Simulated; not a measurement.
**CH₃Ge+ (triplet): one geometry, many settings**

What do other methods and options give for CH₃Ge+ (triplet) at this geometry, and how long do they take?

The runs use an electronic-structure code, Gaussian basis; the settings change from run to run.

16 further runs of the same task are left out: 4 that didn't finish, 12 set aside as unsound or not needed.

## 1. The system

The geometry is a PBE0/def2-TZVP stationary point (not a proven minimum) of the parent state, kept for this charge and spin. No spin-orbit coupling is included. The filled d shell of Ge may be among the frozen orbitals whatever the setting's name suggests; the logs give the count.

5 atoms, charge 1, spin multiplicity 3.

Atoms are counted from 1 here; the program's logs count them from 0.

Bond lengths: Ge1–C2 1.885 Å, Ge1–H3 1.585 Å, C2–H4 1.090 Å, C2–H5 1.087 Å. Angles: C2–Ge1–H3 99.2°, Ge1–C2–H4 120.5°, Ge1–C2–H5 123.1°, H4–C2–H5 113.6°.

## 2. MP2 on ROHF/6-31G

File in.yaml:

```yaml
crystal:
  periodic: [false, false, false]
  atoms:
    - {symbol: Ge, position_ang: [-0.010779, 0.032151, 0.310414]}
    - {symbol: C, position_ang: [0.050474, -0.062529, -1.571171]}
    - {symbol: H, position_ang: [0.350811, -1.472587, 0.652420]}
    - {symbol: H, position_ang: [-0.400886, -0.903724, -2.097076]}
    - {symbol: H, position_ang: [0.225451, 0.804390, -2.203997]}
basis:
  gaussian: {orbitals: 6-31G}
total_charge: 1
magnetization: {spin_polarized: false, initial_magnetization: 2}
correlation: {method: mp2, electrons: all}
output: {forces: true}
```

Command:

```console
> dft run in.yaml --threads 1 --pin off --events-out ev --progress --plain --max-ram 2393MiB
```

The log of the run:

```text
Functional definition: HF
  name "HF"
  cite "Fock, Z. Phys. 61, 126 (1930) doi:10.1007/BF01340294"
  parent pbe
  exchange = exact_x
  correlation = 0
473 factors; integrals over basis functions are off by at most 4.8e-4 eV
mean field evaluation 1: about -57529.2666 eV, gradient 2.5e1 eV
mean field evaluation 2: about -57529.2673 eV, gradient 2.5e1 eV
mean field evaluation 4: about -57531.5469 eV, gradient 2.9e0 eV
mean field evaluation 8: about -57531.6441 eV, gradient 1.3e-1 eV
mean field evaluation 16: about -57529.8520 eV, gradient 8.2e0 eV
mean field -57531.64415585 eV, -2114.2489263783 hartree, gradient 1.9e-6 eV, S^2 2.000000; 1 other end points of the search recorded, 0 dependent functions left out
mean field evaluation 32: about -57527.7735 eV, gradient 7.3e0 eV
reference -57531.64415585 eV, -2114.2489263783 hartree; 21, 19 occupied and 23, 25 virtual orbitals, 473 factors
second order -8.71468835 eV of doubles, -0.04643202 eV of singles
the calculation of the forces begins
Total energy: -57540.40527622 eV, -2114.5708916135 hartree
Atom 0 at    -0.010779     0.032151     0.310414 Å, force     0.849923    -1.213424     0.060825 eV/Å
Atom 1 at     0.050474    -0.062529    -1.571171 Å, force    -1.123778     1.274974    -0.933829 eV/Å
Atom 2 at     0.350811    -1.472587     0.652420 Å, force    -0.468205     0.402377     0.729016 eV/Å
Atom 3 at    -0.400886    -0.903724    -2.097076 Å, force     0.546323    -0.537717     0.149273 eV/Å
Atom 4 at     0.225451     0.804390    -2.203997 Å, force     0.195736     0.073790    -0.005285 eV/Å
Dipole moment:    -0.101740     0.039750    -0.134189 e Å
```

It took 2.6 s on 1 thread of Arm Neoverse N1, shared host.

## 3. CCSD(T) on ROHF/STO-3G

Changes to in.yaml since step 2:

```diff
@@ -9,6 +9,6 @@
 basis:
-  gaussian: {orbitals: 6-31G}
+  gaussian: {orbitals: STO-3G}
 total_charge: 1
 magnetization: {spin_polarized: false, initial_magnetization: 2}
-correlation: {method: mp2, electrons: all}
-output: {forces: true}
+correlation: {method: ccsd_t, electrons: all, diis_vectors: 4}
+scf: {omitted_lower_state_checks: [cluster_reference]}
```

The command is unchanged.

The log of the run, shortened:

```text
Functional definition: HF
  name "HF"
  cite "Fock, Z. Phys. 61, 126 (1930) doi:10.1007/BF01340294"
  parent pbe
[...]
283 factors; integrals over basis functions are off by at most 3.9e-5 eV
[...]
mean field -56887.70772727 eV, -2090.5846991038 hartree, gradient 1.8e-6 eV, S^2 2.000000; 1 other end points of the search recorded, 0 dependent functions left out
reference -56887.70772727 eV, -2090.5846991038 hartree; 21, 19 occupied and 5, 7 virtual orbitals, 283 factors
second order -1.88027463 eV of doubles, -0.04333058 eV of singles
cycle   1  -2.39916767 eV  change   -4.7e-1 eV  update   7.2e-2
[...]
cycle  12  -2.74422356 eV  change   -1.8e-5 eV  update   3.8e-5
perturbative correction -0.03799855 eV, -0.0013964209 hartree
Total energy: -56890.48994938 eV, -2090.6869438805 hartree
Checks for a lower state left out: cluster_reference
```

It took 1.1 s on 1 thread of Arm Neoverse N1, shared host.

From the report: correlation -2.7822 eV; T1 0.016; largest double amplitude 0.06.

## 4. NEVPT2(8,5)/cc-pVDZ

Changes to in.yaml since step 3:

```diff
@@ -9,6 +9,5 @@
 basis:
-  gaussian: {orbitals: STO-3G}
+  gaussian: {orbitals: cc-pVDZ, fitting: {mean_field: def2-universal-jkfit}, point_charges: [{charge: -1.00, position_ang: [4.387, 0.690, -0.617]}]}
 total_charge: 1
 magnetization: {spin_polarized: false, initial_magnetization: 2}
-correlation: {method: ccsd_t, electrons: all, diis_vectors: 4}
-scf: {omitted_lower_state_checks: [cluster_reference]}
+correlation: {method: sc_nevpt2, electrons: outside_noble_gas, active_space: {window: {electrons: 8, orbitals: 5}, states: [{multiplicity: 3, weights: [1, 1, 1, 1]}]}}
```

Same command.

The log of the run, shortened:

```text
Functional definition: HF
  name "HF"
  cite "Fock, Z. Phys. 61, 126 (1930) doi:10.1007/BF01340294"
  parent pbe
[...]
395 factors; integrals over basis functions are off by at most 4.1e-1 eV
[...]
mean field -57543.64142714 eV, -2114.6898179663 hartree, gradient 2.7e-6 eV, S^2 2.000000; 1 other end points of the search recorded, 0 dependent functions left out
reference -57543.64142714 eV, -2114.6898179663 hartree; 21, 19 occupied and 35, 37 virtual orbitals, 395 factors
state -57543.48236353 eV, -2114.6839724864 hartree
state -57539.96345303 eV, -2114.5546549108 hartree
state -57538.30655051 eV, -2114.4937648662 hartree
state -57537.24463545 eV, -2114.4547402078 hartree
state -57543.48236353 eV, -2114.6839724864 hartree; corrected -57548.04728503 eV, -2114.8517302574 hartree
state -57539.96345303 eV, -2114.5546549108 hartree; corrected -57545.23780597 eV, -2114.7484838064 hartree
state -57538.30655051 eV, -2114.4937648662 hartree; corrected -57543.76220927 eV, -2114.6942566278 hartree
state -57537.24463545 eV, -2114.4547402078 hartree; corrected -57542.51053695 eV, -2114.6482585183 hartree
Total energy: -57544.88945931 eV, -2114.7356823025 hartree
```

Wall time 1.8 s (1 thread of Arm Neoverse N1, shared host).

From the report: 25 determinants; active occupations (of the averaged states) 1.98, 1.75, 1.52, 1.50, 1.25.

## 5. HF/STO-3G

File in.yaml:

```yaml
crystal:
  periodic: [false, false, false]
  atoms:
    - {symbol: Ge, position_ang: [-0.010779, 0.032151, 0.310414]}
    - {symbol: C, position_ang: [0.050474, -0.062529, -1.571171]}
    - {symbol: H, position_ang: [0.350811, -1.472587, 0.652420]}
    - {symbol: H, position_ang: [-0.400886, -0.903724, -2.097076]}
    - {symbol: H, position_ang: [0.225451, 0.804390, -2.203997]}
basis:
  gaussian: {orbitals: STO-3G}
total_charge: 1
magnetization: {spin_polarized: true, initial_magnetization: 2}
hamiltonian: {xc: hf}
accuracy: high
output: {forces: true, orbitals: {seedname: orbitals}}
```

Launched as before.

The log of the run, shortened:

```text
Functional definition: HF
  name "HF"
  cite "Fock, Z. Phys. 61, 126 (1930) doi:10.1007/BF01340294"
  parent pbe
[...]
372 factors; integrals over basis functions are off by at most 5.3e-9 eV
[...]
mean field -56887.80448426 eV, -2090.5882548576 hartree, gradient 5.7e-8 eV, S^2 2.014111; 0 other end points of the search recorded, 0 dependent functions left out
[...]
reference -56887.80448426 eV, -2090.5882548576 hartree; 21, 19 occupied and 5, 7 virtual orbitals, 372 factors
Total energy: -56887.80448426 eV, -2090.5882548576 hartree
Atom 0 at    -0.010779     0.032151     0.310414 Å, force     1.153214    -3.083528    -1.470678 eV/Å
Atom 1 at     0.050474    -0.062529    -1.571171 Å, force    -0.855323     1.319246     0.619467 eV/Å
Atom 2 at     0.350811    -1.472587     0.652420 Å, force    -0.801453     2.069890     0.495654 eV/Å
Atom 3 at    -0.400886    -0.903724    -2.097076 Å, force     0.438247    -0.271720     0.295695 eV/Å
Atom 4 at     0.225451     0.804390    -2.203997 Å, force     0.065315    -0.033888     0.059861 eV/Å
Dipole moment:    -0.082051     0.084268     0.138176 e Å
```

It took 0.69 s on 1 thread of Arm Neoverse N1, shared host.

From the report: ⟨S²⟩ of the determinant 2.014 (pure triplet: 2.00).

## 6. HF/cc-pVDZ

Changes to in.yaml since step 5:

```diff
@@ -9,7 +9,7 @@
 basis:
-  gaussian: {orbitals: STO-3G}
+  gaussian: {orbitals: cc-pVDZ}
 total_charge: 1
-magnetization: {spin_polarized: true, initial_magnetization: 2}
+magnetization: {spin_polarized: false, initial_magnetization: 2}
 hamiltonian: {xc: hf}
-accuracy: high
-output: {forces: true, orbitals: {seedname: orbitals}}
+scf: {lower_state_search: off}
+output: {orbitals: {seedname: orbitals}}
```

Launched as before.

The log of the run:

```text
Functional definition: HF
  name "HF"
  cite "Fock, Z. Phys. 61, 126 (1930) doi:10.1007/BF01340294"
  parent pbe
  exchange = exact_x
  correlation = 0
these checks for a lower state are left out or cut short: stability, starts, cluster_reference, orbital_swaps, neighbouring_geometries, increment
589 factors; integrals over basis functions are off by at most 1.1e-3 eV
mean field evaluation 1: about -57537.6858 eV, gradient 2.7e1 eV
mean field evaluation 2: about -57537.6874 eV, gradient 2.7e1 eV
mean field evaluation 4: about -57540.3574 eV, gradient 3.0e0 eV
mean field evaluation 8: about -57540.4713 eV, gradient 1.1e-1 eV
mean field -57540.47149195 eV, -2114.5733249969 hartree, gradient 2.8e-6 eV, S^2 2.000000; 0 other end points of the search recorded, 0 dependent functions left out
reference -57540.47149195 eV, -2114.5733249969 hartree; 21, 19 occupied and 35, 37 virtual orbitals, 589 factors
Total energy: -57540.47149195 eV, -2114.5733249969 hartree
Checks for a lower state left out: stability, starts, cluster_reference, orbital_swaps, neighbouring_geometries, increment
```

Run time: 0.93 s. Hardware: 1 thread of Arm Neoverse N1, shared host.

## 7. MP2 on UHF/STO-3G

Changes to in.yaml since step 6:

```diff
@@ -9,7 +9,7 @@
 basis:
-  gaussian: {orbitals: cc-pVDZ}
+  gaussian: {orbitals: STO-3G}
 total_charge: 1
-magnetization: {spin_polarized: false, initial_magnetization: 2}
-hamiltonian: {xc: hf}
-scf: {lower_state_search: off}
-output: {orbitals: {seedname: orbitals}}
+magnetization: {spin_polarized: true, initial_magnetization: 2}
+correlation: {method: mp2, electrons: outside_noble_gas}
+accuracy: high
+output: {forces: true}
```

Launched as before.

The log of the run, shortened:

```text
Functional definition: HF
  name "HF"
  cite "Fock, Z. Phys. 61, 126 (1930) doi:10.1007/BF01340294"
  parent pbe
[...]
372 factors; integrals over basis functions are off by at most 5.3e-9 eV
[...]
mean field -56887.80448426 eV, -2090.5882548576 hartree, gradient 5.7e-8 eV, S^2 2.014111; 1 other end points of the search recorded, 0 dependent functions left out
15 core orbitals not correlated, not the lowest: weight in the atoms' cores, before any rotation towards them, 0.871 or more for the frozen orbitals, at most 0.121 for the correlated occupied ones
reference -56887.80448426 eV, -2090.5882548576 hartree; 6, 4 occupied and 5, 7 virtual orbitals, 372 factors
second order -1.74258449 eV of doubles, -0.00000000 eV of singles
[...]
Total energy: -56889.54706874 eV, -2090.6522936563 hartree
Atom 0 at    -0.010779     0.032151     0.310414 Å, force     1.210757    -2.611663    -1.552515 eV/Å
Atom 1 at     0.050474    -0.062529    -1.571171 Å, force    -0.793673     1.260010     1.678365 eV/Å
Atom 2 at     0.350811    -1.472587     0.652420 Å, force    -0.813830     1.682595     0.485462 eV/Å
Atom 3 at    -0.400886    -0.903724    -2.097076 Å, force     0.243962    -0.929216    -0.174984 eV/Å
Atom 4 at     0.225451     0.804390    -2.203997 Å, force     0.152783     0.598274    -0.436329 eV/Å
Dipole moment:    -0.084037     0.076239     0.021638 e Å
```

It took 0.9 s on 1 thread of Arm Neoverse N1, shared host.

From the report: ⟨S²⟩ of the determinant 2.014 (pure triplet: 2.00).

## 8. BCCD/6-31G*

Changes to in.yaml since step 7:

```diff
@@ -9,7 +9,8 @@
 basis:
-  gaussian: {orbitals: STO-3G}
+  gaussian: {orbitals: "6-31G*"}
 total_charge: 1
 magnetization: {spin_polarized: true, initial_magnetization: 2}
-correlation: {method: mp2, electrons: outside_noble_gas}
-accuracy: high
+hamiltonian: {xc: {name: PBE0}}
+correlation: {method: bccd, electrons: outside_noble_gas, diis_vectors: 2}
+scf: {lower_state_search: off}
 output: {forces: true}
```

The command is unchanged.

The log of the run, shortened:

```text
Functional definition: PBE0
  name "PBE0"
  cite "Adamo & Barone, J. Chem. Phys. 110, 6158 (1999) doi:10.1063/1.478522"
  cite "Perdew, Burke & Ernzerhof, Phys. Rev. Lett. 77, 3865 (1996) doi:10.1103/PhysRevLett.77.3865"
  parent pbe
[...]
548 factors; integrals over basis functions are off by at most 6.0e-4 eV
[...]
mean field -57576.32165684 eV, -2115.8907942564 hartree, gradient 5.4e-6 eV, S^2 2.005008; 0 other end points of the search recorded, 0 dependent functions left out
15 core orbitals not correlated: weight in the atoms' cores, before any rotation towards them, 0.999 or more for the frozen orbitals, at most 0.000 for the correlated occupied ones
reference -57533.03824928 eV, -2114.3001583672 hartree; 6, 4 occupied and 35, 37 virtual orbitals, 548 factors
second order -4.53381575 eV of doubles, -0.20181935 eV of singles
cycle   1  -5.14082550 eV  change   -4.1e-1 eV  update   6.0e-2
[...]
cycle  22  -5.36561839 eV  change    2.8e-7 eV  update   9.5e-7
[...]
Total energy: -57538.40386767 eV, -2114.4973412061 hartree
Atom 0 at    -0.010779     0.032151     0.310414 Å, force     0.729569    -0.973124    -0.062593 eV/Å
Atom 1 at     0.050474    -0.062529    -1.571171 Å, force    -1.000182     1.248566    -0.884529 eV/Å
Atom 2 at     0.350811    -1.472587     0.652420 Å, force    -0.381009     0.147912     0.798218 eV/Å
Atom 3 at    -0.400886    -0.903724    -2.097076 Å, force     0.473103    -0.531915     0.169023 eV/Å
Atom 4 at     0.225451     0.804390    -2.203997 Å, force     0.178520     0.108560    -0.020119 eV/Å
Dipole moment:    -0.078851    -0.001215    -0.165651 e Å
Checks for a lower state left out: starts, cluster_reference, orbital_swaps, neighbouring_geometries, increment
```

It took 14 s on 1 thread of Arm Neoverse N1, shared host.

From the report: ⟨S²⟩ of the determinant 2.005 (pure triplet: 2.00); correlation -5.3656 eV; largest double amplitude 0.03.

## 9. BCCD on UHF/cc-pVDZ

Changes to in.yaml since step 8:

```diff
@@ -9,8 +9,7 @@
 basis:
-  gaussian: {orbitals: "6-31G*"}
+  gaussian: {orbitals: cc-pVDZ}
 total_charge: 1
 magnetization: {spin_polarized: true, initial_magnetization: 2}
-hamiltonian: {xc: {name: PBE0}}
-correlation: {method: bccd, electrons: outside_noble_gas, diis_vectors: 2}
-scf: {lower_state_search: off}
+correlation: {method: bccd, electrons: outside_noble_gas}
+scf: {lower_state_search: full}
 output: {forces: true}
```

Same command.

The log of the run, shortened:

```text
Functional definition: HF
  name "HF"
  cite "Fock, Z. Phys. 61, 126 (1930) doi:10.1007/BF01340294"
  parent pbe
[...]
589 factors; integrals over basis functions are off by at most 1.1e-3 eV
[...]
mean field -57540.61245123 eV, -2114.5785051548 hartree, gradient 2.5e-6 eV, S^2 2.017925; 10 other end points of the search recorded, 0 dependent functions left out
determinant -57540.61245123 eV, -2114.5785051548 hartree, with singles and doubles -57546.17375411 eV, -2114.7828792659 hartree
determinant -57537.79515156 eV, -2114.4749713014 hartree, with singles and doubles -57543.43769241 eV, -2114.6823308531 hartree
determinant -57537.51867719 eV, -2114.4648110560 hartree, with singles and doubles -57543.24697428 eV, -2114.6753220911 hartree
15 core orbitals not correlated: weight in the atoms' cores, before any rotation towards them, 0.999 or more for the frozen orbitals, at most 0.001 for the correlated occupied ones
reference -57540.61245123 eV, -2114.5785051548 hartree; 6, 4 occupied and 35, 37 virtual orbitals, 589 factors
second order -4.65007280 eV of doubles, -0.00000000 eV of singles
cycle   1  -5.55362377 eV  change    7.7e-3 eV  update   8.3e-3
[...]
cycle  14  -5.55260889 eV  change    2.2e-7 eV  update   7.7e-7
[...]
Total energy: -57546.16506012 eV, -2114.7825597679 hartree
Atom 0 at    -0.010779     0.032151     0.310414 Å, force     0.763349    -1.193154     0.069313 eV/Å
Atom 1 at     0.050474    -0.062529    -1.571171 Å, force    -0.868978     1.240704    -0.578597 eV/Å
Atom 2 at     0.350811    -1.472587     0.652420 Å, force    -0.426935     0.360341     0.758492 eV/Å
Atom 3 at    -0.400886    -0.903724    -2.097076 Å, force     0.299891    -0.820300    -0.003304 eV/Å
Atom 4 at     0.225451     0.804390    -2.203997 Å, force     0.232674     0.412409    -0.245904 eV/Å
Dipole moment:    -0.079613     0.023186    -0.132717 e Å
```

Run time: 15 s. Hardware: 1 thread of Arm Neoverse N1, shared host.

From the report: ⟨S²⟩ of the determinant 2.018 (pure triplet: 2.00); correlation -5.5526 eV; largest double amplitude 0.03.

## 10. CCSD(T) on UHF/cc-pVDZ

Changes to in.yaml since step 9:

```diff
@@ -9,7 +9,6 @@
 basis:
-  gaussian: {orbitals: cc-pVDZ}
+  gaussian: {orbitals: cc-pVDZ, fitting: {mean_field: def2-universal-jkfit}}
 total_charge: 1
 magnetization: {spin_polarized: true, initial_magnetization: 2}
-correlation: {method: bccd, electrons: outside_noble_gas}
-scf: {lower_state_search: full}
+correlation: {method: ccsd_t, electrons: outside_noble_gas}
 output: {forces: true}
```

The command is unchanged.

The log of the run, shortened:

```text
Functional definition: HF
  name "HF"
  cite "Fock, Z. Phys. 61, 126 (1930) doi:10.1007/BF01340294"
  parent pbe
[...]
395 factors; integrals over basis functions are off by at most 4.1e-1 eV
[...]
mean field -57540.61112950 eV, -2114.5784565822 hartree, gradient 2.3e-6 eV, S^2 2.017918; 2 other end points of the search recorded, 0 dependent functions left out
determinant -57540.61112950 eV, -2114.5784565822 hartree, with singles and doubles -57546.17145280 eV, -2114.7827946946 hartree
determinant -57537.79349884 eV, -2114.4749105650 hartree, with singles and doubles -57543.43504168 eV, -2114.6822334405 hartree
determinant -57537.51720123 eV, -2114.4647568152 hartree, with singles and doubles -57543.24473074 eV, -2114.6752396427 hartree
15 core orbitals not correlated: weight in the atoms' cores, before any rotation towards them, 0.999 or more for the frozen orbitals, at most 0.001 for the correlated occupied ones
reference -57540.61112950 eV, -2114.5784565822 hartree; 6, 4 occupied and 35, 37 virtual orbitals, 395 factors
second order -4.64509992 eV of doubles, -0.00000000 eV of singles
cycle   1  -5.56045928 eV  change   -1.4e-4 eV  update   1.6e-3
[...]
cycle  11  -5.56094590 eV  change   -6.7e-7 eV  update   8.7e-7
perturbative correction -0.15380014 eV, -0.0056520511 hartree
[...]
Total energy: -57546.32587555 eV, -2114.7884696257 hartree
Atom 0 at    -0.010779     0.032151     0.310414 Å, force     0.748872    -1.132472     0.181782 eV/Å
Atom 1 at     0.050474    -0.062529    -1.571171 Å, force    -0.856412     1.230513    -0.623032 eV/Å
Atom 2 at     0.350811    -1.472587     0.652420 Å, force    -0.417053     0.317988     0.749489 eV/Å
Atom 3 at    -0.400886    -0.903724    -2.097076 Å, force     0.279370    -0.869308    -0.031256 eV/Å
Atom 4 at     0.225451     0.804390    -2.203997 Å, force     0.245223     0.453279    -0.276984 eV/Å
Dipole moment:    -0.078857     0.019557    -0.151467 e Å
```

It took 8 s on 1 thread of Arm Neoverse N1, shared host.

From the report: ⟨S²⟩ of the determinant 2.018 (pure triplet: 2.00); correlation -5.7147 eV; T1 0.024; largest double amplitude 0.03.

## 11. All runs side by side

Where basis and cores are those of an earlier UCCSDT(Q)/cc-pVDZ run (-57546.3676 eV), and the state is the same kind, the miss against it is given.

```tsv
level	correlated	functions	energy (eV)	from UCCSDT(Q) (meV)	time
MP2 on ROHF/6-31G	all	44	-57540.4053		2.6 s
CCSD(T) on ROHF/STO-3G	all	26	-56890.4899		1.1 s
NEVPT2(8,5)/cc-pVDZ (mean of several states, beside a point charge)	outside noble gas	56	-57544.8895		1.8 s
HF/STO-3G		26	-56887.8045		0.69 s
HF/cc-pVDZ		56	-57540.4715	5896.1	0.93 s
MP2 on UHF/STO-3G	outside noble gas	26	-56889.5471		0.9 s
BCCD/6-31G* (on PBE0 orbitals)	outside noble gas	56	-57538.4039		14 s
BCCD on UHF/cc-pVDZ	outside noble gas	56	-57546.1651	202.5	15 s
CCSD(T) on UHF/cc-pVDZ	outside noble gas	56	-57546.3259	41.7	8 s
```

## 12. Outcome

```
quantity                      value
    runs                          9
quickest          HF/STO-3G, 0.69 s
 slowest  BCCD on UHF/cc-pVDZ, 15 s
```

Total energies in different bases, with other cores or another treatment of relativity can't be set against each other. BCCD on UHF/cc-pVDZ took 22 times as long as HF/STO-3G; the jobs differ in more than the method. Among the correlated runs with a miss given, it spans +42 to +203 meV. Hartree-Fock, CASSCF and CASCI lack dynamic correlation by design.
